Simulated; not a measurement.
# TeRh: properties at the relaxed cell, part 2 of 2

The task, for TeRh: relax it again with other functionals.

DFT PBE, scalar-relativistic, plane waves, PAW. The steps go on from the part before. Steps at another level of theory say so in their titles or inputs.

**3. Relaxing with PBE+D3(BJ)**

File input.yaml:

```yaml
crystal:
  lattice:
    - [4.0620973361, 0.0, 0.0]
    - [-2.031048668, 3.5178794857, 0.0]
    - [0.0, 0.0, 5.69613967]
  atoms:
    - { symbol: Te, position: [0.3333333333, 0.6666666667, 0.25] }
    - { symbol: Te, position: [0.6666666667, 0.3333333333, 0.75] }
    - { symbol: Rh, position: [0.0, 0.0, 0.0] }
    - { symbol: Rh, position: [0.0, 0.0, 0.5] }
basis:
  ecutwfc: 420
kpoints:
  mp_grid: { grid: [12, 12, 8] }
hamiltonian:
  xc: pbe
  dispersion: d3bj
scf:
  occupations: { method: gaussian, width: 0.1 }
output:
  forces: true
  stress: true
  eigenvalues: true
relax:
  adjacent_minimum: "off"
  f_tol: 0.005
  max_steps: 50
  cell: { stress_tol: 0.05 }
```

Launch:

```console
$ dft run input.yaml --threads 1 --pin off --max-ram 2560MiB --backend cpu --events-out ev --progress --plain --runs-dir out
```

What it wrote:

```text
Warning: RAYON_NUM_THREADS=1 ignored (pool sized by the plan → 1); use --threads N
Engine: dft, aarch64-unknown-linux-gnu
Pseudopotentials: kind: paw
Pseudopotential: Te, paw, valence charge 16, recommended cutoff 420 eV (normal), Te.paw
Pseudopotential: Rh, paw, valence charge 17, recommended cutoff 420 eV (normal), Rh.paw
Functional definition: PBE
  parameter kappa = 0.804
  parameter beta = 0.06672455060314922
  exchange = pbe_x(kappa = kappa, mu = beta*pi^2/3)
  correlation = pbe_c(beta = beta)
Crystal: 4 atoms, lattice volume = 81.398 Å³
Basis set: ecut = 420 eV, 1603 PW (Γ), exchange–correlation on 60×60×80 points (8 copies of the dense FFT grid, shifted against one another)
Bands: 40, of which v1, the nominal top of the filled ones, is band 33 counted from 1 (32 counted from 0)
Symmetry: 24 space group operations
Space group: P63/mmc (ITA 194), of the structure as read, at distance tolerance 4.3e-5 Å
k-points: 95 of 1152
Non-local potential: Te, projectors of the file, l = 0: 2, l = 1: 2, l = 2: 2, l = 3: 2
Non-local potential: Rh, projectors of the file, l = 0: 3, l = 1: 2, l = 2: 2, l = 3: 1
PAW form: soft (Blöchl's): semilocal exchange-correlation on the pseudo side does not see the compensation charge
PAW one-centre angular grid: Te, 590 points (default); XC on 64 Gauss nodes
PAW one-centre angular grid: Rh, 590 points (default); XC on 64 Gauss nodes
Initial density: superposition of atomic densities (neutral atoms: chi_scale 0, normalization atom), corrected by the library's trained network
Initial wavefunctions: pseudopotential atomic-orbital guess
Functional: x = pbe(κ = 0.804, μ = 0.2195149727645171), c = pbe(β = 0.06672455060314922)
SCF iter   1: F=—  HF=-26769.154388 eV  |F-HF|=—  |Δ(HF+E_count)|=         —  Δρ=2.62e-3  dr2=1.52e-3  ethr=1.77e-3  ⟨swp⟩=6.5  Hψ=14945  notcnv=0  defer=6
preconditioner: auto → LDOS  [metal: Δε(μ)=0.005 eV  Ē_g=8.077 eV  σ=0.100 eV  W_gap=0.03  n_scr=22 (ndim 8)  ℏωp=22.5 eV  f_vac=0.014  D(μ)=3.11/eV (n_scr^D=22)  β→1.0]
SCF iter   2: F=—  HF=-26769.156382 eV  |F-HF|=—  |Δ(HF+E_count)|=   1.99e-3  Δρ=8.44e-4  dr2=4.09e-4  ethr=2.30e-6  ⟨swp⟩=2.8  Hψ=7898  notcnv=0  defer=8
SCF iter   3: F=—  HF=-26769.156309 eV  |F-HF|=—  |Δ(HF+E_count)|=   7.26e-5  Δρ=2.54e-4  dr2=2.86e-5  ethr=6.19e-7  ⟨swp⟩=2.0  Hψ=6554  notcnv=0  defer=8
SCF iter   4: F=—  HF=-26769.156307 eV  |F-HF|=—  |Δ(HF+E_count)|=   1.72e-6  Δρ=2.67e-5  dr2=2.88e-7  ethr=4.34e-8  ⟨swp⟩=2.0  Hψ=6751  notcnv=0  defer=8
iter 5 did not close the SCF: its close was put off for the readings that it lacked (scf_convergence_deferred on its scf_iter line)
SCF iter   5: F=-26769.156308 eV  HF=-26769.156308 eV  |F-HF|=9.44e-9  |Δ(HF+E_count)|=   2.22e-7  Δρ=6.71e-6  dr2=2.78e-8  ethr=4.37e-10  ⟨swp⟩=2.1  Hψ=5949  notcnv=0  defer=8
SCF iter   6: F=-26769.156308 eV  HF=-26769.156308 eV  |F-HF|=8.73e-11  |Δ(HF+E_count)|=   1.37e-9  Δρ=1.47e-6  dr2=1.14e-9  ethr=4.21e-11  ⟨swp⟩=5.9  Hψ=16294  notcnv=0
SCF 1 converged in 6 iterations: F = -26769.156308 eV  dr2 = 1.14e-9
relax step   1: F+E_penalty+E_count = -26769.15630771 eV  Δ(F+E_penalty+E_count) = +0.000e0 eV  max|allowed force component| = 8.674e-18 eV/Å  Δτ_max = 0.0000 Å  P = -4.655 GPa  Ω = 81.398 Å³  (6 SCF iters, dr2 threshold 1.00e-7 eV, accepted)
Crystal: 4 atoms, lattice volume = 74.044 Å³
Basis set: ecut = 420 eV, 1459 PW (Γ), exchange–correlation on 60×60×80 points (8 copies of the dense FFT grid, shifted against one another)
Initial density: handed on by an earlier stage of this run
Initial wavefunctions: those handed on with the density
iter 1 solved again at ethr=1.74e-5 eV; its pass at ethr=3.10e-3 eV (dr2=1.15e-2 eV) is discarded
SCF iter   1: F=—  HF=-26769.080709 eV  |F-HF|=—  |Δ(HF+E_count)|=         —  Δρ=4.79e-3  dr2=1.23e-2  ethr=1.74e-5  ⟨swp⟩=2.0  Hψ=20679  notcnv=0
preconditioner: auto → Kerker (q_TF=auto, 2.676 Å⁻¹)  [metal: Δε(μ)=0.019 eV  Ē_g=8.732 eV  σ=0.100 eV  W_gap=0.11  n_scr=22 (ndim 8)  ℏωp=23.6 eV  f_vac=0.003  D(μ)=2.54/eV (n_scr^D=22)]
SCF iter   2: F=—  HF=-26769.080521 eV  |F-HF|=—  |Δ(HF+E_count)|=   1.88e-4  Δρ=2.74e-3  dr2=4.10e-3  ethr=1.74e-5  ⟨swp⟩=1.0  Hψ=3800  notcnv=0
SCF iter   3: F=—  HF=-26769.081001 eV  |F-HF|=—  |Δ(HF+E_count)|=   4.80e-4  Δρ=6.77e-4  dr2=5.32e-4  ethr=6.21e-6  ⟨swp⟩=2.3  Hψ=5261  notcnv=0
SCF iter   4: F=—  HF=-26769.081108 eV  |F-HF|=—  |Δ(HF+E_count)|=   1.06e-4  Δρ=2.34e-4  dr2=4.68e-5  ethr=8.06e-7  ⟨swp⟩=2.1  Hψ=4798  notcnv=0
SCF iter   5: F=—  HF=-26769.081145 eV  |F-HF|=—  |Δ(HF+E_count)|=   3.72e-5  Δρ=7.51e-5  dr2=5.17e-6  ethr=7.09e-8  ⟨swp⟩=2.4  Hψ=6063  notcnv=0
SCF iter   6: F=—  HF=-26769.081146 eV  |F-HF|=—  |Δ(HF+E_count)|=   1.38e-6  Δρ=2.63e-5  dr2=4.46e-7  ethr=7.84e-9  ⟨swp⟩=2.0  Hψ=6117  notcnv=0
SCF iter   7: F=-26769.081146 eV  HF=-26769.081146 eV  |F-HF|=3.10e-8  |Δ(HF+E_count)|=   1.72e-7  Δρ=6.49e-6  dr2=4.70e-8  ethr=6.06e-10  ⟨swp⟩=5.1  Hψ=14211  notcnv=0
SCF 2 converged in 7 iterations: F = -26769.081146 eV  dr2 = 4.70e-8
relax step   2: F+E_penalty+E_count = -26769.08114626 eV  Δ(F+E_penalty+E_count) = +7.516e-2 eV  max|allowed force component| = 7.806e-18 eV/Å  Δτ_max = 0.0000 Å  P = +9.394 GPa  Ω = 74.044 Å³  energy of the carried Pulay correction = +2.988e-3 eV  (7 SCF iters, dr2 threshold 4.00e-7 eV, rejected (line search))
Crystal: 4 atoms, lattice volume = 78.801 Å³
Basis set: ecut = 420 eV, 1543 PW (Γ), exchange–correlation on 60×60×80 points (8 copies of the dense FFT grid, shifted against one another)
iter 1 solved again at ethr=8.27e-6 eV; its pass at ethr=3.10e-3 eV (dr2=5.46e-3 eV) is discarded
SCF iter   1: F=—  HF=-26769.200349 eV  |F-HF|=—  |Δ(HF+E_count)|=         —  Δρ=3.15e-3  dr2=5.99e-3  ethr=8.27e-6  ⟨swp⟩=2.0  Hψ=20703  notcnv=0
preconditioner: auto → LDOS  [metal: Δε(μ)=0.023 eV  Ē_g=8.296 eV  σ=0.100 eV  W_gap=0.13  n_scr=22 (ndim 8)  ℏωp=22.9 eV  f_vac=0.016  D(μ)=2.88/eV (n_scr^D=22)  β→1.0]
SCF iter   2: F=—  HF=-26769.201184 eV  |F-HF|=—  |Δ(HF+E_count)|=   8.35e-4  Δρ=1.50e-3  dr2=1.45e-3  ethr=8.27e-6  ⟨swp⟩=2.0  Hψ=6937  notcnv=0
SCF iter   3: F=—  HF=-26769.200919 eV  |F-HF|=—  |Δ(HF+E_count)|=   2.65e-4  Δρ=4.25e-4  dr2=1.10e-4  ethr=2.20e-6  ⟨swp⟩=2.2  Hψ=6916  notcnv=0
SCF iter   4: F=—  HF=-26769.200900 eV  |F-HF|=—  |Δ(HF+E_count)|=   1.84e-5  Δρ=7.26e-5  dr2=4.44e-6  ethr=1.67e-7  ⟨swp⟩=2.0  Hψ=6576  notcnv=0
SCF iter   5: F=—  HF=-26769.200910 eV  |F-HF|=—  |Δ(HF+E_count)|=   9.92e-6  Δρ=1.33e-5  dr2=1.05e-7  ethr=6.73e-9  ⟨swp⟩=2.2  Hψ=6013  notcnv=0
SCF iter   6: F=—  HF=-26769.200910 eV  |F-HF|=—  |Δ(HF+E_count)|=   1.11e-8  Δρ=2.47e-6  dr2=4.41e-9  ethr=1.59e-10  ⟨swp⟩=2.0  Hψ=6142  notcnv=0
SCF iter   7: F=—  HF=-26769.200910 eV  |F-HF|=—  |Δ(HF+E_count)|=  2.69e-10  Δρ=2.70e-7  dr2=4.85e-11  ethr=6.69e-12  ⟨swp⟩=2.0  Hψ=5324  notcnv=0
SCF iter   8: F=-26769.200910 eV  HF=-26769.200910 eV  |F-HF|=0.00e0  |Δ(HF+E_count)|=  7.28e-12  Δρ=6.71e-8  dr2=1.63e-12  ethr=1.00e-12  ⟨swp⟩=4.5  Hψ=12712  notcnv=0
SCF 3 converged in 8 iterations: F = -26769.200910 eV  dr2 = 1.63e-12
relax step   3: F+E_penalty+E_count = -26769.20091038 eV  Δ(F+E_penalty+E_count) = -4.460e-2 eV  max|allowed force component| = 9.830e-18 eV/Å  Δτ_max = 0.0000 Å  P = -0.587 GPa  Ω = 78.801 Å³  energy of the carried Pulay correction = +1.023e-3 eV  (8 SCF iters, accepted)
Crystal: 4 atoms, lattice volume = 78.473 Å³
Basis set: ecut = 420 eV, 1531 PW (Γ), exchange–correlation on 60×60×80 points (8 copies of the dense FFT grid, shifted against one another)
iter 1 solved again at ethr=3.57e-8 eV; its pass at ethr=3.10e-3 eV (dr2=2.36e-5 eV) is discarded
SCF iter   1: F=—  HF=-26769.201648 eV  |F-HF|=—  |Δ(HF+E_count)|=         —  Δρ=2.16e-4  dr2=2.62e-5  ethr=3.57e-8  ⟨swp⟩=3.0  Hψ=19753  notcnv=0
preconditioner: auto → LDOS  [metal: Δε(μ)=0.018 eV  Ē_g=8.321 eV  σ=0.100 eV  W_gap=0.10  n_scr=22 (ndim 8)  ℏωp=23.0 eV  f_vac=0.011  D(μ)=2.88/eV (n_scr^D=22)  β→1.0]
SCF iter   2: F=—  HF=-26769.201659 eV  |F-HF|=—  |Δ(HF+E_count)|=   1.16e-5  Δρ=1.08e-4  dr2=7.54e-6  ethr=3.57e-8  ⟨swp⟩=2.0  Hψ=6939  notcnv=0
SCF iter   3: F=-26769.201657 eV  HF=-26769.201658 eV  |F-HF|=2.10e-7  |Δ(HF+E_count)|=   1.54e-6  Δρ=2.56e-5  dr2=3.91e-7  ethr=6.06e-10  ⟨swp⟩=4.2  Hψ=19065  notcnv=0
SCF 4 converged in 3 iterations: F = -26769.201657 eV  dr2 = 3.91e-7
relax step   4: F+E_penalty+E_count = -26769.20165739 eV  Δ(F+E_penalty+E_count) = -7.470e-4 eV  max|allowed force component| = 3.180e-18 eV/Å  Δτ_max = 0.0000 Å  P = -0.009 GPa  Ω = 78.473 Å³  energy of the carried Pulay correction = +1.155e-3 eV  (3 SCF iters, dr2 threshold 4.00e-7 eV, accepted)
Basis set: ecut = 420 eV, 1531 PW (Γ), exchange–correlation on 54×54×80 points (8 copies of the dense FFT grid, shifted against one another)
Initial wavefunctions: pseudopotential atomic-orbital guess (no wavefunctions were taken with the density)
iter 1 solved again at ethr=7.98e-8 eV; its pass at ethr=3.10e-3 eV (dr2=5.27e-5 eV) is discarded
SCF iter   1: F=—  HF=-26769.200443 eV  |F-HF|=—  |Δ(HF+E_count)|=         —  Δρ=7.64e-5  dr2=8.00e-7  ethr=7.98e-8  ⟨swp⟩=3.9  Hψ=24538  notcnv=0
SCF iter   2: F=—  HF=-26769.200455 eV  |F-HF|=—  |Δ(HF+E_count)|=   1.29e-5  Δρ=1.23e-5  dr2=5.93e-8  ethr=1.21e-9  ⟨swp⟩=2.0  Hψ=6937  notcnv=0
SCF iter   3: F=—  HF=-26769.200455 eV  |F-HF|=—  |Δ(HF+E_count)|=   2.52e-8  Δρ=3.30e-6  dr2=5.28e-9  ethr=8.98e-11  ⟨swp⟩=2.9  Hψ=6431  notcnv=0
SCF iter   4: F=—  HF=-26769.200455 eV  |F-HF|=—  |Δ(HF+E_count)|=   2.35e-9  Δρ=3.85e-7  dr2=1.16e-10  ethr=8.00e-12  ⟨swp⟩=2.0  Hψ=6181  notcnv=0
SCF iter   5: F=-26769.200455 eV  HF=-26769.200455 eV  |F-HF|=3.64e-12  |Δ(HF+E_count)|=  8.00e-11  Δρ=1.22e-7  dr2=7.70e-12  ethr=1.00e-12  ⟨swp⟩=5.9  Hψ=14105  notcnv=0
SCF 5 converged in 5 iterations: F = -26769.200455 eV  dr2 = 7.70e-12
relax step   5: F+E_penalty+E_count = -26769.20045547 eV  Δ(F+E_penalty+E_count) = +1.202e-3 eV  max|allowed force component| = 7.806e-18 eV/Å  Δτ_max = 0.0000 Å  P = -0.004 GPa  Ω = 78.473 Å³  stress off target by 9.47e-3 GPa  SCF on the basis re-selected at this cell (its energy is not comparable with the rows above)  (5 SCF iters)
basis re-selected at this cell: Δ(F+E_penalty+E_count) = +1.202e-3 eV, ΔP = +0.005 GPa vs the last step (what re-selecting the basis moved, of the pressure what is left beyond the Pulay correction that the steps carried, after the strain that the cell walked since its last selection, with what the two solves' SCF thresholds leave and, on support functions, any second-order correction that the steps lacked; it is no measure of the basis error at this ecutwfc). The dense FFT grid was sized anew with the basis: this SCF ran on 27×27×40 points, the steps before it on 30×30×40, so part of this shift can come from that change (see relax.cell in the input reference). This SCF's stress stands 9.47e-3 GPa from its target on what of the cell is left free (relax.cell.stress_tol is 5.00e-2 GPa) and its largest allowed force component is 7.81e-18 eV/Å (relax.f_tol is 5.00e-3 eV/Å): within both
SCF converged after 5 iterations
Free energy (F): -26769.200455 eV
Harris-Foulkes:  -26769.200455 eV  (|F-HF|=3.64e-12)
Internal energy: -26769.186065 eV  (E = F + TS)
E sigma→0 (E₀):  -26769.193260 eV
Entropy (-TS):   -0.014391 eV (-3.598 meV/atom)
Fermi energy:    16.620941 eV
--- Per-component energies (eV) ---
  E_band       = -663.500864
  E_kinetic    = 1519.625487
  E_local      = -5830.980269  (includes V_loc(G=0)·N_el)
  E_nonlocal   = 95.463585
  E_hartree    = 2816.295863
  E_xc         = -694.980163
  E_vxc        = -769.182903  (∫ρ·V_xc dr)
  E_paw        = -16504.337762  (= ΣΔE_a)
  E_vpaw       = -1311.019713  (= ΣTr[D̂ρ^β])
  E_aug_tail   = 0.001439  (compensation charges beyond the density's cutoff)
  E_ewald      = -8167.902778
  E_disp       = -2.371466  (pairwise vdW)
  E_smearing   = -0.014391  (= −TS)
  E_closure    = -0.000000  (closes the sum)
  Σ components = -26769.200455   (vs F -26769.200455, Δ=0.00e0)
--- Forces (eV/Å), atoms counted from 1 ---
  atom   1  Te     0.00000000     0.00000000     0.00000000
  atom   2  Te    -0.00000000    -0.00000000     0.00000000
  atom   3  Rh    -0.00000000    -0.00000000    -0.00000000
  atom   4  Rh     0.00000000     0.00000000     0.00000000
  max |Σ_I F_I| component: 1.16e-18 eV/Å
--- Stress (GPa, compression-positive) ---
       -0.009470       0.000000       0.000000
       -0.000000      -0.009470       0.000000
        0.000000       0.000000       0.006280
  P = ⅓ Tr σ = -0.0042 GPa (-0.042 kbar)
--- Band table (eV; the first three rows and the last of 95) ---
  k-point 0: bands = ["-61.7073", "-61.6857", "-29.8296", "-29.6460", "-29.6460", "-29.6193", "-29.6193", "-29.5731", "-21.2528", "-21.2528", "-21.2439", "-21.2437", "-21.2437", "-21.2429", "-21.2382", "-21.2382", "-21.2355", "-21.2355", "2.5417", "5.1659", "9.5681", "11.0953", "11.0953", "12.4087", "13.3851", "13.3851", "13.9677", "13.9677", "15.3241", "15.3241", "15.5832", "15.5832", "17.0435", "17.5661", "19.1151", "19.6277", "19.6277", "21.1850", "22.0775", "22.0775"]
  k-point 1: bands = ["-61.7065", "-61.6865", "-29.8200", "-29.6450", "-29.6450", "-29.6203", "-29.6203", "-29.5830", "-21.2521", "-21.2521", "-21.2438", "-21.2435", "-21.2435", "-21.2429", "-21.2383", "-21.2383", "-21.2361", "-21.2361", "2.6069", "4.9835", "9.8335", "11.1588", "11.1588", "12.4768", "13.4351", "13.4351", "13.7038", "13.7038", "15.0498", "15.0498", "16.0828", "16.0828", "16.6828", "17.2064", "19.4253", "19.5464", "19.5464", "21.5301", "22.1644", "22.1644"]
  k-point 2: bands = ["-61.7041", "-61.6888", "-29.7926", "-29.6421", "-29.6421", "-29.6232", "-29.6232", "-29.6112", "-21.2503", "-21.2503", "-21.2437", "-21.2431", "-21.2431", "-21.2430", "-21.2389", "-21.2389", "-21.2378", "-21.2378", "2.7999", "4.5459", "10.5089", "11.3474", "11.3474", "12.6321", "13.1598", "13.1598", "13.5811", "13.5811", "14.7528", "14.7528", "15.9193", "16.4978", "16.8237", "16.8237", "19.2977", "19.2977", "20.0421", "22.2004", "22.4073", "22.4073"]
  k-point 94: bands = ["-61.6963", "-61.6963", "-29.7022", "-29.7022", "-29.6373", "-29.6373", "-29.6355", "-29.6355", "-21.2480", "-21.2480", "-21.2451", "-21.2451", "-21.2400", "-21.2400", "-21.2385", "-21.2385", "-21.2369", "-21.2369", "4.5312", "4.5312", "10.4736", "10.4736", "11.2853", "11.2853", "12.2932", "12.2932", "14.2401", "14.2401", "14.2700", "14.2700", "15.2578", "15.2578", "15.5127", "15.5127", "19.5566", "19.5566", "22.1857", "22.1857", "22.9531", "22.9531"]
--- Relaxed structure (4 steps of the walk, 3 accepted, 1 SCFs on fresh bases) ---
  F+E_penalty+E_count = -26769.20045547 eV   max|allowed force component| = 7.806e-18 eV/Å   (the final SCF, on the basis selected at the relaxed cell)
  cell:  # Å, volume = 78.4729 Å³
    - [4.010667145042795, -2.85020501395727e-11, 0.0]
    - [-2.0053335724967143, 3.4733396337449194, 0.0]
    - [0.0, 0.0, 5.633209093877288]
  atoms:
    - { symbol: Te, position: [0.33333333333333337, 0.6666666666666666, 0.25] }
    - { symbol: Te, position: [0.6666666666666667, 0.33333333333333326, 0.7499999999999999] }
    - { symbol: Rh, position: [-9.536220191294065e-35, 3.564251187224415e-38, -1.7609970450420596e-37] }
    - { symbol: Rh, position: [-9.543348693824963e-35, -1.0692753874746748e-37, 0.5] }
```

Run time: 73 s. Hardware: 1 thread of Arm Neoverse V2, shared host; peak memory 0.51 GiB.

Relaxation path:

| step | E - E(step 1) (eV/cell) | largest force component (eV/Å) | pressure (GPa) | volume (Å³) |
| --- | --- | --- | --- | --- |
| 1 | 0.0000 | 0.0000 | -4.65 | 81.40 |
| 2 | 0.0752 | 0.0000 | 9.39 | 74.04 |
| 3 | -0.0446 | 0.0000 | -0.59 | 78.80 |
| 4 | -0.0453 | 0.0000 | -0.01 | 78.47 |
| 5 | -0.0441 | 0.0000 | 0.00 | 78.47 |

Step 1 is the start. Step 5 repeats the geometry before it on a plane-wave basis chosen anew for that cell, so its energy need not be comparable with the rows above. Step 2 was tried and not accepted.

|  | before | after | change |
| --- | --- | --- | --- |
| a (Å) | 4.062 | 4.011 | -1.3 % |
| b (Å) | 4.062 | 4.011 | -1.3 % |
| c (Å) | 5.696 | 5.633 | -1.1 % |
| volume (Å³/atom) | 20.35 | 19.62 | -3.6 % |
| shortest distance (Å) | 2.744 | 2.710 | -1.2 % |
| space group (0.01 Å) | P6_3/mmc | P6_3/mmc | same |

Forces and stress were held to the start's 24 operations: a distortion of lower symmetry was not tested.

**4. Changed: ecutwfc 51.4 Ry, mp_grid.shift [0.5, 0.5, 0.5], occupations.method cold, occupations.width 0.001**

File input.yaml:

```yaml
crystal:
  lattice:
    - [4.010667145, 0.0, 0.0]
    - [-2.0053335725, 3.4733396337, 0.0]
    - [0.0, 0.0, 5.6332090939]
  atoms:
    - { symbol: Te, position: [0.3333333333, 0.6666666667, 0.25] }
    - { symbol: Te, position: [0.6666666667, 0.3333333333, 0.75] }
    - { symbol: Rh, position: [0.0, 0.0, 0.0] }
    - { symbol: Rh, position: [0.0, 0.0, 0.5] }
basis:
  ecutwfc: "51.4 Ry"
kpoints:
  mp_grid: { grid: [12, 12, 8], shift: [0.5, 0.5, 0.5] }
hamiltonian:
  xc: pbe
  dispersion: d3bj
scf:
  occupations: { method: cold, width: 0.001 }
output:
  forces: true
  eigenvalues: true
  stress: true
```

Launch:

```console
$ dft run input.yaml --threads 1 --pin off --max-ram 2560MiB --backend cpu --events-out ev --progress --plain --runs-dir out
```

What it wrote, cut to the lines that bear on the results:

```text
Warning: crystal.symmetry: narrowed to the stabiliser of the k-point mesh — unitary ops 24 → 8; excluded 16 operations that carry a point of the 12×12×8 mesh (shift [0.5, 0.5, 0.5]) off the mesh (the run samples exactly the mesh kpoints.mp_grid names, as under crystal.symmetry.detect: [...]
Warning: RAYON_NUM_THREADS=1 ignored (pool sized by the plan → 1); use --threads N
[...]
[... 4 set-up lines as earlier in the session ...]
[...]
Crystal: 4 atoms, lattice volume = 78.473 Å³
Basis set: ecut = 699.3326265218916 eV, 3307 PW (Γ), exchange–correlation on 72×72×100 points (8 copies of the dense FFT grid, shifted against one another)
Bands: 40, of which v1, the nominal top of the filled ones, is band 33 counted from 1 (32 counted from 0)
Symmetry: 8 space group operations
k-points: 168 of 1152
[...]
SCF iter   1: F=—  HF=-26769.206211 eV  |F-HF|=—  |Δ(HF+E_count)|=         —  Δρ=3.24e-3  dr2=2.31e-3  ethr=1.77e-3  ⟨swp⟩=6.4  Hψ=26831  notcnv=0
[...]
SCF iter   8: F=-26769.207586 eV  HF=-26769.207586 eV  |F-HF|=5.78e-9  |Δ(HF+E_count)|=   4.34e-8  S|Δr|=    0.00e0  Δρ=4.88e-6  dr2=1.86e-8  ethr=1.52e-10  ⟨swp⟩=9.2  Hψ=25924  notcnv=0
[...]
SCF converged after 8 iterations
Stability not checked: this state was not tested for a lower state beside it, because cold or Methfessel-Paxton smearing, or corrected tetrahedra, fill the levels in a way that the test cannot read (fill_not_monotonic; see scf.lower_state_search)
Free energy (F): -26769.207586 eV
[...]
E sigma→0 (E₀):  -26769.207585 eV
Entropy (-TS):   -0.000003 eV (-0.001 meV/atom)
Fermi energy:    16.601073 eV
[...]
--- Forces (eV/Å), atoms counted from 1 ---
  atom   1  Te     0.01481696    -0.00855457     0.00000000
  atom   2  Te    -0.01481696     0.00855457    -0.00000000
  atom   3  Rh     0.00000000     0.00000000     0.00000000
  atom   4  Rh     0.00000000     0.00000000     0.00000000
[...]
--- Stress (GPa, compression-positive) ---
       -0.004330      -0.048735       0.000000
       -0.048735      -0.060605       0.000000
        0.000000       0.000000      -0.171064
  P = ⅓ Tr σ = -0.0787 GPa (-0.787 kbar)
--- Band table (eV; the first three rows and the last of 168) ---
[...]
```

Wall time 54 s (1 thread of Arm Neoverse V2, shared host); peak memory 0.92 GiB.

```csv
run,ending,energy change,pressure (GPa),gap (eV),force (eV/Å),cycles,time
step 3,converged,0,0.0,0.00,0.00,-,73 s
variant,converged,-3.6 meV/atom (σ→0),-0.1,0.00,0.02,8,54 s
```

Changing the cutoff, k-point mesh and smearing moves the energy by -3.6 meV/atom (σ→0 values). More than one kind of setting changed, and this run alone doesn't tell their shares apart.

**5. One structure, several functionals**

Lengths are those of the vectors of the cell that was run.

```csv
functional,a (Å),b (Å),c (Å),volume (Å³/atom),against the listed cell,gap on the mesh (eV)
PBE,4.062,4.062,5.696,20.35,+4.3 %,0.00
PBEsol,4.008,4.008,5.603,19.48,-0.1 %,0.00
PBE+D3(BJ),4.011,4.011,5.633,19.62,+0.6 %,0.00
```

**6. Results**

This closing draws on all 2 parts.

| quantity | value |
| --- | --- |
| step 4, run with ecutwfc 51.4 Ry, mp_grid.shift [0.5, 0.5, 0.5], occupations.method cold, occupations.width 0.001 (against step 3) | -3.6 meV/atom |

What this shows: The volumes rise in the order PBEsol, PBE+D3(BJ), PBE, over 4.4 %. PBEsol comes nearest to the reported cell (-0.1 %), which holds thermal expansion that these runs lack. Spin-orbit coupling is left out for Te.
